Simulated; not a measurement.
# AlMoN3: one candidate of a structure search, part 4 of 4

Where does this trial cell of AlMoN3 go when cell and atoms are let free?

DFT PBE, scalar-relativistic, plane waves, PAW. Earlier steps stand in the parts before.

## Step 6: Variant: ecutwfc 58.8 Ry, basis.precision f64, occupations.method methfessel_paxton, occupations.width 0.01, eigensolver.kind davidson

The input, input.yaml:

```yaml
crystal:
  lattice:
    - [3.6821730821, 0.0, 0.0]
    - [0.0, 3.6821730821, 0.0]
    - [0.0, 0.0, 3.6821730821]
  atoms:
    - { symbol: Al, position: [0.5, 0.5, 0.5] }
    - { symbol: Mo, position: [0.0, 0.0, 0.0], spin: 1.42 }
    - { symbol: "N", position: [0.0, 0.5, 0.5], spin: -0.28 }
    - { symbol: "N", position: [0.5, 0.0, 0.5], spin: -0.28 }
    - { symbol: "N", position: [0.5, 0.5, 0.0], spin: -0.28 }
basis:
  ecutwfc: "58.8 Ry"
  precision: f64
kpoints:
  mp_grid: { grid: [10, 10, 10] }
hamiltonian:
  xc: pbe
scf:
  occupations: { method: methfessel_paxton, width: 0.01 }
  eigensolver: { kind: davidson }
output:
  forces: true
  eigenvalues: true
  stress: true
magnetization:
  spin_polarized: true
```

The run is started by

```bash
$ dft run input.yaml --threads 1 --pin off --max-ram 2560MiB --backend cpu --events-out ev --progress --plain --runs-dir out
```

Log:

```text
Warning: RAYON_NUM_THREADS=1 ignored (pool sized by the plan → 1); use --threads N
Engine: dft, x86_64-unknown-linux-gnu
Pseudopotentials: kind: paw
Pseudopotential: Al, paw, valence charge 3, recommended cutoff 420 eV (normal), Al.paw
Pseudopotential: Mo, paw, valence charge 14, recommended cutoff 420 eV (normal), Mo.paw
Pseudopotential: N, paw, valence charge 5, recommended cutoff 420 eV (normal), N.paw
Functional definition: PBE
  parameter kappa = 0.804
  parameter beta = 0.06672455060314922
  exchange = pbe_x(kappa = kappa, mu = beta*pi^2/3)
  correlation = pbe_c(beta = beta)
Crystal: 5 atoms, lattice volume = 49.924 Å³
Basis set: ecut = 800.0147556320471 eV, 2553 PW (Γ), exchange–correlation on 72×72×72 points (8 copies of the dense FFT grid, shifted against one another)
Bands: 23, of which v1, the nominal top of the filled ones, is band 16 counted from 1 (15 counted from 0)
Symmetry: 48 space group operations
Space group: Pm-3m (ITA 221), of the structure as read, at distance tolerance 3.7e-5 Å
Magnetic group: BNS 221.92 (UNI 1594), of the structure as read, at distance tolerance 3.7e-5 Å
k-points: 56 of 1000
Non-local potential: Al, projectors of the file, l = 0: 2, l = 1: 2, l = 2: 1
Non-local potential: Mo, projectors of the file, l = 0: 3, l = 1: 2, l = 2: 2, l = 3: 1
Non-local potential: N, projectors of the file, l = 0: 2, l = 1: 2, l = 2: 1
PAW form: soft (Blöchl's): semilocal exchange-correlation on the pseudo side does not see the compensation charge
PAW one-centre angular grid: Al, 110 points (default); XC on 64 Gauss nodes
PAW one-centre angular grid: Mo, 590 points (default); XC on 64 Gauss nodes
PAW one-centre angular grid: N, 110 points (default); XC on 64 Gauss nodes
Initial density: superposition of atomic densities (chi_scale 0.1, normalization cell, long waves kept (reshape's long-wave potential 0.00 eV rms))
Starting moments: Σ|m| = 2.26 μB on 4 of 5 sites
Initial wavefunctions: pseudopotential atomic-orbital guess
Functional: x = pbe(κ = 0.804, μ = 0.2195149727645171), c = pbe(β = 0.06672455060314922)
iter 1 solved again at ethr=1.15e-2 eV; its pass at ethr=1.00e-1 eV (dr2=3.68e0 eV) is discarded
SCF iter   1: F=—  HF=-6632.399852 eV  |F-HF|=—  |Δ(HF+E_count)|=         —  Δρ=5.31e-2 (↑5.31e-2 ↓3.99e-2)  dr2=3.53e0  dr2_m=3.79e-2  M=0.630 μB ∫|m|=1.381 μB  β_m=0.30  ethr=1.15e-2  ⟨swp⟩=2.4  Hψ=12804  notcnv=0
Mixer restart at iter 1: flushing history
preconditioner: auto → Kerker (q_TF=auto, 2.533 Å⁻¹)  [metal: Δε(μ)=0.006 eV  Ē_g=10.194 eV  σ=0.010 eV  W_gap=0.32  n_scr=18 (ndim 8)  ℏωp=25.7 eV  f_vac=0.000  D(μ)=6.14/eV (n_scr^D=80)]
spin=Collinear: Kerker preconditioning applied to the charge; magnetization (m = ρ↑ − ρ↓) channel mixes plain (no charge-response kernel on spin).
SCF iter   2: F=—  HF=-6636.660885 eV  |F-HF|=—  |Δ(HF+E_count)|=    4.26e0  Δρ=4.47e-2 (↑4.47e-2 ↓3.22e-2)  dr2=3.34e0  dr2_m=3.14e-2  M=0.488 μB ∫|m|=1.278 μB  β_m=0.65  ethr=1.10e-2  ⟨swp⟩=2.1  Hψ=5166  notcnv=0  defer=14
SCF iter   3: F=—  HF=-6641.283798 eV  |F-HF|=—  |Δ(HF+E_count)|=    4.62e0  Δρ=1.62e-2 (↑1.62e-2 ↓1.52e-2)  dr2=1.10e0  dr2_m=1.97e-3  M=0.416 μB ∫|m|=1.137 μB  β_m=0.82  ethr=1.04e-2  ⟨swp⟩=3.6  Hψ=6800  notcnv=0  defer=49
iter 4 solved again at ethr=1.79e-4 eV; its pass at ethr=3.45e-3 eV (dr2=5.73e-2 eV) is discarded
SCF iter   4: F=—  HF=-6641.066099 eV  |F-HF|=—  |Δ(HF+E_count)|=   2.18e-1  Δρ=1.06e-2 (↑1.02e-2 ↓1.06e-2)  dr2=5.25e-2  dr2_m=3.98e-2  M=0.511 μB ∫|m|=1.750 μB  β_m=0.91  ethr=1.79e-4  ⟨swp⟩=3.7  Hψ=10715  notcnv=0  defer=105
SCF iter   5: F=—  HF=-6641.065806 eV  |F-HF|=—  |Δ(HF+E_count)|=   2.93e-4  Δρ=7.15e-3 (↑7.15e-3 ↓3.86e-3)  dr2=1.06e-2  dr2_m=1.29e-2  M=0.598 μB ∫|m|=2.037 μB  β_m=0.96  ethr=1.64e-4  ⟨swp⟩=3.5  Hψ=6133  notcnv=0  defer=47
SCF iter   6: F=—  HF=-6641.073706 eV  |F-HF|=—  |Δ(HF+E_count)|=         —  Δρ=5.22e-3 (↑5.22e-3 ↓4.58e-3)  dr2=2.30e-3  dr2_m=1.05e-2  M=0.641 μB ∫|m|=2.260 μB  β_m=0.96  ethr=3.32e-5  ⟨swp⟩=3.5  Hψ=6306  notcnv=0  defer=27
Mixer restart at iter 6: flushing history
SCF iter   7: F=—  HF=-6641.074613 eV  |F-HF|=—  |Δ(HF+E_count)|=   9.06e-4  Δρ=3.13e-3 (↑3.13e-3 ↓1.81e-3)  dr2=1.59e-3  dr2_m=2.72e-3  M=0.650 μB ∫|m|=2.381 μB  β_m=0.98  ethr=7.20e-6  ⟨swp⟩=3.7  Hψ=6962  notcnv=0  defer=41
SCF iter   8: F=—  HF=-6641.075028 eV  |F-HF|=—  |Δ(HF+E_count)|=   4.16e-4  Δρ=1.49e-3 (↑9.56e-4 ↓1.49e-3)  dr2=3.20e-4  dr2_m=6.25e-4  M=0.655 μB ∫|m|=2.438 μB  β_m=0.99  ethr=4.98e-6  ⟨swp⟩=3.7  Hψ=7240  notcnv=0  defer=10
SCF iter   9: F=—  HF=-6641.075065 eV  |F-HF|=—  |Δ(HF+E_count)|=   3.68e-5  Δρ=4.37e-4 (↑1.59e-4 ↓4.37e-4)  dr2=3.45e-4  dr2_m=1.09e-5  M=0.660 μB ∫|m|=2.467 μB  β_m=0.99  ethr=1.00e-6  ⟨swp⟩=3.6  Hψ=6529  notcnv=0  defer=13
SCF iter  10: F=—  HF=-6641.075020 eV  |F-HF|=—  |Δ(HF+E_count)|=         —  Δρ=4.75e-4 (↑4.75e-4 ↓4.15e-4)  dr2=7.03e-4  dr2_m=9.47e-6  M=0.653 μB ∫|m|=2.473 μB  β_m=0.99  ethr=1.00e-6  ⟨swp⟩=2.5  Hψ=4551  notcnv=0  defer=9
Mixer restart at iter 10: flushing history
iteration 10: the input's own smearing fills from here on; a Gaussian of 0.01 eV has filled iterations ahead of it
SCF iter  11: F=—  HF=-6641.075712 eV  |F-HF|=—  |Δ(HF+E_count)|=   6.92e-4  S|Δr|=    0.00e0  Δρ=2.34e-3 (↑2.34e-3 ↓1.65e-3)  dr2=1.10e-2  dr2_m=4.65e-4  M=0.702 μB ∫|m|=2.490 μB  β_m=0.59  ethr=1.00e-6  ⟨swp⟩=3.3  Hψ=7078  notcnv=0  defer=9  recentre
SCF iter  12: F=—  HF=-6641.074970 eV  |F-HF|=—  |Δ(HF+E_count)|=   7.42e-4  S|Δr|=    0.00e0  Δρ=7.62e-5 (↑3.84e-5 ↓7.62e-5)  dr2=1.15e-5  dr2_m=4.44e-7  M=0.663 μB ∫|m|=2.476 μB  β_m=0.80  ethr=1.00e-6  ⟨swp⟩=3.1  Hψ=6310  notcnv=0  defer=7
SCF iter  13: F=—  HF=-6641.075070 eV  |F-HF|=—  |Δ(HF+E_count)|=   1.00e-4  S|Δr|=    0.00e0  Δρ=5.63e-5 (↑5.63e-5 ↓3.90e-5)  dr2=3.70e-7  dr2_m=9.23e-7  M=0.666 μB ∫|m|=2.479 μB  β_m=0.74  ethr=3.59e-8  ⟨swp⟩=3.4  Hψ=4957  notcnv=0  defer=2
SCF iter  14: F=—  HF=-6641.075071 eV  |F-HF|=—  |Δ(HF+E_count)|=   1.03e-6  S|Δr|=    0.00e0  Δρ=6.58e-5 (↑6.58e-5 ↓3.31e-5)  dr2=1.98e-6  dr2_m=9.89e-7  M=0.668 μB ∫|m|=2.480 μB  β_m=0.22  ethr=1.16e-9  ⟨swp⟩=3.3  Hψ=5591  notcnv=0  defer=2
SCF iter  15: F=—  HF=-6641.075072 eV  |F-HF|=—  |Δ(HF+E_count)|=   7.24e-7  S|Δr|=    0.00e0  Δρ=3.98e-5 (↑3.98e-5 ↓2.53e-5)  dr2=3.84e-7  dr2_m=4.62e-7  M=0.669 μB ∫|m|=2.481 μB  β_m=0.41  ethr=1.16e-9  ⟨swp⟩=3.0  Hψ=4975  notcnv=0  defer=2
SCF iter  16: F=—  HF=-6641.075073 eV  |F-HF|=—  |Δ(HF+E_count)|=   1.35e-6  S|Δr|=    0.00e0  Δρ=1.53e-5 (↑7.67e-6 ↓1.53e-5)  dr2=5.94e-8  dr2_m=2.49e-8  M=0.673 μB ∫|m|=2.484 μB  β_m=0.82  ethr=1.16e-9  ⟨swp⟩=3.4  Hψ=5942  notcnv=0  defer=2
SCF iter  17: F=—  HF=-6641.075073 eV  |F-HF|=—  |Δ(HF+E_count)|=   8.66e-8  S|Δr|=    0.00e0  Δρ=9.81e-6 (↑9.81e-6 ↓6.69e-6)  dr2=6.00e-8  dr2_m=2.06e-8  M=0.676 μB ∫|m|=2.486 μB  β_m=0.91  ethr=1.86e-10  ⟨swp⟩=3.6  Hψ=6360  notcnv=0  defer=2
SCF iter  18: F=-6641.075073 eV  HF=-6641.075073 eV  |F-HF|=4.27e-10  |Δ(HF+E_count)|=   2.26e-8  S|Δr|=    0.00e0  Δρ=1.33e-6 (↑1.33e-6 ↓1.07e-6)  dr2=1.02e-9  dr2_m=4.34e-10  M=0.675 μB ∫|m|=2.485 μB  ethr=1.86e-10  ⟨swp⟩=3.0  Hψ=5121  notcnv=0  defer=2
SCF 1 converged in 18 iterations: F = -6641.075073 eV  dr2 = 1.02e-9
  Residual-converged pass: ⟨swp⟩=2.4  Hψ=4279  notcnv=0  max |occ|·‖R‖ = 6.7e-6 eV (tolerance 6.7e-6 eV)  dr2=9.68e-10  dr2_m=4.57e-10  dr2_onsite=1.03e-10  max |Δocc| = 3.3e-10
this state was not tested for a lower state beside it, because cold or Methfessel-Paxton smearing, or corrected tetrahedra, fill the levels in a way that the test cannot read (fill_not_monotonic; see scf.lower_state_search)
SCF converged after 18 iterations
Magnetization: 0.6749 μB (16.3375 up, 15.6625 down)
Absolute magnetization: 2.4855 μB (∫|ρ↑−ρ↓|, with the PAW one-centre terms)
Spin contamination: 0.4899 ħ² per cell (⟨S²⟩ above its minimum at these occupations)
Per-site moments (μB) at R_I (Å): [(0.0003577514297225055, 0.759448198183125), (1.3045320519290684, 1.0740219417903856), (-0.24142976237861802, 0.759448198183125), (-0.2414297623786181, 0.759448198183125), (-0.24142976237861805, 0.759448198183125)]
Free energy (F): -6641.075073 eV
Harris-Foulkes:  -6641.075073 eV  (|F-HF|=4.27e-10)
Internal energy: -6641.075022 eV  (E = F + TS)
E sigma→0 (E₀):  -6641.075061 eV
Entropy (-TS):   -0.000052 eV (-0.010 meV/atom)
Fermi energy:    12.175679 eV
--- Per-component energies (eV) ---
  E_band       = -83.101457
  E_kinetic    = 849.342166
  E_local      = -1426.125111  (includes V_loc(G=0)·N_el)
  E_nonlocal   = 294.351847
  E_hartree    = 442.980906
  E_xc         = -400.901933
  E_vxc        = -483.406890  (∫ρ·V_xc dr)
  E_paw        = -4049.496671  (= ΣΔE_a)
  E_vpaw       = -203.226036  (= ΣTr[D̂ρ^β])
  E_aug_tail   = 0.000005  (compensation charges beyond the density's cutoff)
  E_ewald      = -2351.226232
  E_smearing   = -0.000052  (= −TS)
  E_closure    = 0.000000  (closes the sum)
  Σ components = -6641.075073   (vs F -6641.075073, Δ=0.00e0)
--- Forces (eV/Å), atoms counted from 1 ---
  atom   1  Al     0.00000000    -0.00000000     0.00000000
  atom   2  Mo    -0.00000000     0.00000000     0.00000000
  atom   3  N      0.00000000     0.00000000     0.00000000
  atom   4  N      0.00000000    -0.00000000    -0.00000000
  atom   5  N      0.00000000    -0.00000000     0.00000000
  max |Σ_I F_I| component: 1.47e-29 eV/Å
--- Stress (GPa, compression-positive) ---
        0.099254       0.000000       0.000000
        0.000000       0.099254       0.000000
        0.000000       0.000000       0.099254
  P = ⅓ Tr σ = 0.0993 GPa (0.993 kbar)
--- Band table (eV; the first three rows and the last of 112) ---
  k-point 0 ↑: bands = ["-50.2232", "-24.2219", "-24.2219", "-24.2219", "-4.2838", "0.1454", "0.1454", "7.0161", "7.0161", "7.0161", "10.8748", "10.8748", "11.4308", "11.4308", "11.4308", "11.8484", "11.8484", "11.8484", "12.9061", "12.9061", "12.9061", "15.8999", "22.9522"]
  k-point 1 ↑: bands = ["-50.2230", "-24.2265", "-24.2215", "-24.2215", "-4.2046", "0.0112", "0.1703", "7.0156", "7.0156", "7.1132", "10.2702", "10.9529", "10.9590", "10.9590", "11.4434", "12.3644", "12.3644", "12.4766", "12.6332", "12.8840", "12.8840", "16.2233", "23.1548"]
  k-point 2 ↑: bands = ["-50.2225", "-24.2384", "-24.2204", "-24.2204", "-3.9738", "-0.3606", "0.2373", "7.0071", "7.0071", "7.4068", "9.4491", "10.5270", "10.5270", "11.1518", "11.4768", "11.9900", "12.3083", "12.3083", "13.3586", "13.4574", "13.4574", "17.0315", "23.7059"]
  k-point 55 ↓: bands = ["-49.1957", "-23.1278", "-23.1278", "-23.1278", "-1.6605", "-1.6605", "-1.6605", "4.1582", "7.1575", "7.1575", "7.1575", "11.5875", "11.5875", "13.1987", "13.1987", "13.1987", "13.2329", "13.2329", "13.2329", "13.5162", "13.5162", "17.1951", "25.2546"]
```

It took 44 s on 1 thread of Intel Xeon at 2.70GHz, shared host; peak memory 0.53 GiB.

| run | ending | energy change | pressure (GPa) | gap (eV) | abs. moment (μB) | force (eV/Å) | cycles | time |
| --- | --- | --- | --- | --- | --- | --- | --- | --- |
| step 5 | converged | 0 | 0.0 | 0.00 | 2.39 | 0.00 | - | 35 s |
| variant | converged | -3.3 meV/atom (σ→0) | 0.1 | 0.00 | 2.49 | 0.00 | 18 | 44 s |

Changing the cutoff, arithmetic precision, smearing and solver moves the energy by -3.3 meV/atom (σ→0 values), and the absolute moment goes from 2.39 to 2.49 μB. More than one kind of setting changed, and this run alone doesn't tell their shares apart.

## Step 7: What came out

The summary covers parts 1 to 4. Changes of volume or cell count from the first structure of part 1.

| quantity | value |
| --- | --- |
| symmetry at the end (tolerance 0.05 Å) | space group Pm-3m (No. 221) |
| conventional cell | a = 3.682 Å, b = 3.682 Å, c = 3.682 Å, α = 90.00°, β = 90.00°, γ = 90.00° |
| volume | 9.98 Å³/atom |
| energy over the elements (uncorrected; H, N, O, F and Cl as molecules) | +0.90 eV/atom |
| gap on the mesh | none (metal) |
| total moment | 0.74 μB/cell |

What this shows: The space group Pm-3m (No. 221) is kept, and the volume per atom shrinks by 28.4 % from the first guess. The formation energy is positive, so the separate elements lie lower. No finished test with a distortion of lower symmetry is shown, so the end may be a saddle point. Other magnetic orders were not searched.
